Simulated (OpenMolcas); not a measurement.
# Pt³⁺ among point charges: CASSCF and CASPT2 levels and susceptibility, part 2 of 2

How does a field of 8 point charges split the states of Pt³⁺, and what χT follows?

OpenMolcas 26.06; ANO-RCC-VTZP, DKH2, active space 7 electrons in 5 orbitals (5d), orbitals: per spin and parity. Surroundings: 8 point charges of -0.96 e arranged as a cube (Oh), 2.16 Å from the ion. The steps go on from the part before.

## Step 6: CASPT2: IPEA 0.25, imaginary shift 0.1 (closed shells correlated: 5s 5p)

a.inp reads:

```
>>> COPY JOB001 $Project.JobIph
&CASPT2
Multistate=10 1 2 3 4 5 6 7 8 9 10
NoMult
Frozen=14 16
IPEA=0.25
Imaginary=0.1
MaxIter=60
WThr=0.0 0.3 0.05
PrWF=0.5
NoMix
>>> COPY JOB002 $Project.JobIph
&CASPT2
Multistate=40 1 2 3 4 5 6 7 8 9 10 11 12 13 14 15 16 17 18 19 20 21 22
23 24 25 26 27 28 29 30 31 32 33 34 35 36 37 38 39 40
NoMult
Frozen=14 16
IPEA=0.25
Imaginary=0.1
MaxIter=60
WThr=0.0 0.3 0.05
PrWF=0.5
NoMix
```

The log of the run:

```text
Orbital specifications:
      -----------------------

      Symmetry species                           1   2
                                                ag  au
      Frozen orbitals                           14  16
      Inactive orbitals                          1   3
      Active orbitals                            5   0
      Secondary orbitals                        22  23
      Deleted orbitals                           0   0
      Number of basis functions                 42  42
Type of calculation                        SS-CASPT2
      Fock operator                              state-specific
      IPEA shift                                 0.25
      Real shift                                 0.00
      Imaginary shift                            0.10
      The input orbitals will be transformed to quasi-canonical
Reference energy:      -18399.6232113653
      E2 (Non-variational):      -0.3802427588
      Shift correction:          -0.0001322291
      E2 (Variational):          -0.3803749880
      Total energy:          -18400.0035863533
      Residual norm:              0.0000007123
      Reference weight:           0.94104
      Contributions to the CASPT2 correlation energy
      Active & Virtual Only:         -0.1391362907
      One Inactive Excited:          -0.1706706204
      Two Inactive Excited:          -0.0704358477
Reference energy:      -18399.6088239912
      E2 (Non-variational):      -0.3804559330
      Shift correction:          -0.0001370243
      E2 (Variational):          -0.3805929573
      Total energy:          -18399.9894169485
      Residual norm:              0.0000009493
      Reference weight:           0.94075
      Contributions to the CASPT2 correlation energy
      Active & Virtual Only:         -0.1394871725
      One Inactive Excited:          -0.1705441792
      Two Inactive Excited:          -0.0704245813
::    CASPT2 Root  1     Total energy: -18400.00358635
::    CASPT2 Root  2     Total energy: -18399.98941695
::    CASPT2 Root  3     Total energy: -18399.98918616
::    CASPT2 Root  4     Total energy: -18399.98934241
::    CASPT2 Root  5     Total energy: -18399.97819200
::    CASPT2 Root  6     Total energy: -18399.97798811
::    CASPT2 Root  7     Total energy: -18399.97869197
::    CASPT2 Root  8     Total energy: -18399.94144981
::    CASPT2 Root  9     Total energy: -18399.94117669
::    CASPT2 Root 10     Total energy: -18399.94108528
Orbital specifications:
      -----------------------

      Symmetry species                           1   2
                                                ag  au
      Frozen orbitals                           14  16
      Inactive orbitals                          1   3
      Active orbitals                            5   0
      Secondary orbitals                        22  23
      Deleted orbitals                           0   0
      Number of basis functions                 42  42
Type of calculation                        SS-CASPT2
      Fock operator                              state-specific
      IPEA shift                                 0.25
      Real shift                                 0.00
      Imaginary shift                            0.10
      The input orbitals will be transformed to quasi-canonical
Reference energy:      -18399.5478702042
      E2 (Non-variational):      -0.3896950611
      Shift correction:          -0.0001519746
      E2 (Variational):          -0.3898470357
      Total energy:          -18399.9377172399
      Residual norm:              0.0000004172
      Reference weight:           0.93813
      Contributions to the CASPT2 correlation energy
      Active & Virtual Only:         -0.1467048537
      One Inactive Excited:          -0.1714858280
      Two Inactive Excited:          -0.0715043794
Reference energy:      -18399.5478702042
      E2 (Non-variational):      -0.3898400530
      Shift correction:          -0.0001535304
      E2 (Variational):          -0.3899935834
      Total energy:          -18399.9378637876
      Residual norm:              0.0000004175
      Reference weight:           0.93802
      Contributions to the CASPT2 correlation energy
      Active & Virtual Only:         -0.1467543669
      One Inactive Excited:          -0.1715815904
      Two Inactive Excited:          -0.0715040957
::    CASPT2 Root  1     Total energy: -18399.93771724
::    CASPT2 Root  2     Total energy: -18399.93786379
::    CASPT2 Root  3     Total energy: -18399.93538676
::    CASPT2 Root  4     Total energy: -18399.93533863
::    CASPT2 Root  5     Total energy: -18399.93533329
::    CASPT2 Root  6     Total energy: -18399.93140071
::    CASPT2 Root  7     Total energy: -18399.92861816
::    CASPT2 Root  8     Total energy: -18399.92861883
::    CASPT2 Root  9     Total energy: -18399.92861128
::    CASPT2 Root 10     Total energy: -18399.91739663
::    CASPT2 Root 11     Total energy: -18399.91760138
::    CASPT2 Root 12     Total energy: -18399.91733948
::    CASPT2 Root 13     Total energy: -18399.91535072
::    CASPT2 Root 14     Total energy: -18399.91542301
::    CASPT2 Root 15     Total energy: -18399.91542487
::    CASPT2 Root 16     Total energy: -18399.90992965
::    CASPT2 Root 17     Total energy: -18399.90968759
::    CASPT2 Root 18     Total energy: -18399.90879122
::    CASPT2 Root 19     Total energy: -18399.90873652
::    CASPT2 Root 20     Total energy: -18399.90879804
::    CASPT2 Root 21     Total energy: -18399.90134851
::    CASPT2 Root 22     Total energy: -18399.90149053
::    CASPT2 Root 23     Total energy: -18399.90136912
::    CASPT2 Root 24     Total energy: -18399.90100805
::    CASPT2 Root 25     Total energy: -18399.90107263
::    CASPT2 Root 26     Total energy: -18399.90088109
::    CASPT2 Root 27     Total energy: -18399.88824536
::    CASPT2 Root 28     Total energy: -18399.88824121
::    CASPT2 Root 29     Total energy: -18399.86847985
::    CASPT2 Root 30     Total energy: -18399.86738123
```

This run took 7 s in all on 1 thread, shared host.

SS-CASPT2: lowest energy less the reference's lowest, -0.3804 hartree; reference weights 0.931 to 0.941.

States without spin-orbit coupling:

```csv
state,degeneracy,E (cm-1),free-ion L (%)
4A2,1,0,F (100)
4T2,3,3132,F (100)
4T1,3,5552,F (99)
4T1,3,13684,P (99)
2E,2,14441,G (82)
2T1,3,14976,G (80)
2A1,1,15843,G (100)
2T2,3,16454,G (94)
2T1,3,18906,H (55)
2T2,3,19355,H (82)
2E,2,20582,H (63)
2T1,3,20809,P (54)
2T1,3,22427,H (86)
2T2,3,22518,D (78)
2E,2,25315,D (58)
2A2,1,29652,F (100)
2T2,3,29920,F (99)
2T1,3,30779,F (98)
2E,2,47376,D (100)
2T2,3,47786,D (99)
```

With spin-orbit coupling:

```
E (cm-1)  Degeneracy  Label  2S+1               g
       0           4     Γ8     4                
    1630           4     Γ8     4                
    2290           2     Γ6     4  4.46 4.46 4.46
   10190           4     Γ8     4                
   10950           2     Γ6     4  2.62 2.62 2.62
   11100           2     Γ7     4  3.69 3.69 3.69
   12330           4     Γ8     4                
   12530           2     Γ7     4  1.90 1.90 1.90
   12740           4     Γ8     4                
   17990           4     Γ8     4                
   18130           4     Γ8     4                
   19010           2     Γ6     2  3.81 3.81 3.81
   19230           4     Γ8     2                
   19470           2     Γ7     4  2.44 2.44 2.44
   20960           4     Γ8     2                
   22160           2     Γ6     4  2.11 2.11 2.11
   25210           4     Γ8     2                
   25680           2     Γ7     2  3.83 3.83 3.83
   26240           2     Γ6     2  2.77 2.77 2.77
   26720           4     Γ8     2                
   26990           2     Γ7     2  2.46 2.46 2.46
   27020           4     Γ8     2                
   28060           2     Γ6     2  3.01 3.01 3.01
   30800           4     Γ8     4
```

Powder χT (cm³ K/mol): 3.93 at 2 K, 3.94 at 5 K, 3.94 at 10 K, 3.95 at 20 K, 3.99 at 50 K, 4.04 at 100 K, 4.09 at 150 K, 4.14 at 200 K, 4.20 at 250 K, 4.25 at 300 K.

A ligand-field fit to the states below 45000 cm-1 gives 10Dq = -3234 cm-1, B = 663 cm-1 and C = 3493 cm-1 (C/B = 5.27), with a deviation of 303 cm-1.

## Step 7: The methods side by side

A. CASSCF
B. SS-CASPT2, IPEA 0.25, imaginary shift 0.1 (closed shells correlated: 5s 5p)

```csv
method,ground state,first state of that spin (cm-1),first gap with spin-orbit (cm-1),χT at 300 K
A,4A2,4T2 3158,1745.5,4.27
B,4A2,4T2 3132,1633.3,4.25
```

## Step 8: Outcome

This closing draws on all 2 parts.

```
                                            quantity                                                                        value
                                              method  SS-CASPT2, IPEA 0.25, imaginary shift 0.1 (closed shells correlated: 5s 5p)
                              spin-free ground state                                              4A2, 1-fold in its orbital part
first state of the same spin within the active space                                                             4T2 at 3130 cm⁻¹
                                        lowest level                                                                    4-fold Γ8
                                          next level                                                                  1633.3 cm⁻¹
                                         χT at 300 K                                                               4.25 cm³ K/mol
                           effective moment at 300 K                                                                      5.83 μB
```

Cost by method:

```csv
method,time of its own steps,time with the reference
A. CASSCF,9.2 s,9.2 s
"B. SS-CASPT2, IPEA 0.25, imaginary shift 0.1, +5s 5p",7 s,16 s
```

Times are of one thread on a shared host.

The spin-free ground state (4A2) comes to 100 % from free-ion F terms and keeps the highest spin of the shell. χT at 300 K is 4.25, against 1.88 cm³ K/mol for the spin alone, so orbital moment adds to it. A ligand-field fit to the states below 45000 cm-1 gives 10Dq = -3234 cm-1, B = 663 cm-1 and C = 3493 cm-1 (C/B = 5.27), with a deviation of 303 cm-1. CASPT2 does not keep the components of a term degenerate, and the means are used. The field of point charges can differ much from that of real complexes. With metal d orbitals alone active, the gaps between spin states are rough; where two lie within a few thousand cm-1, their order is open. This is an electrostatic model: the charges have no orbitals.
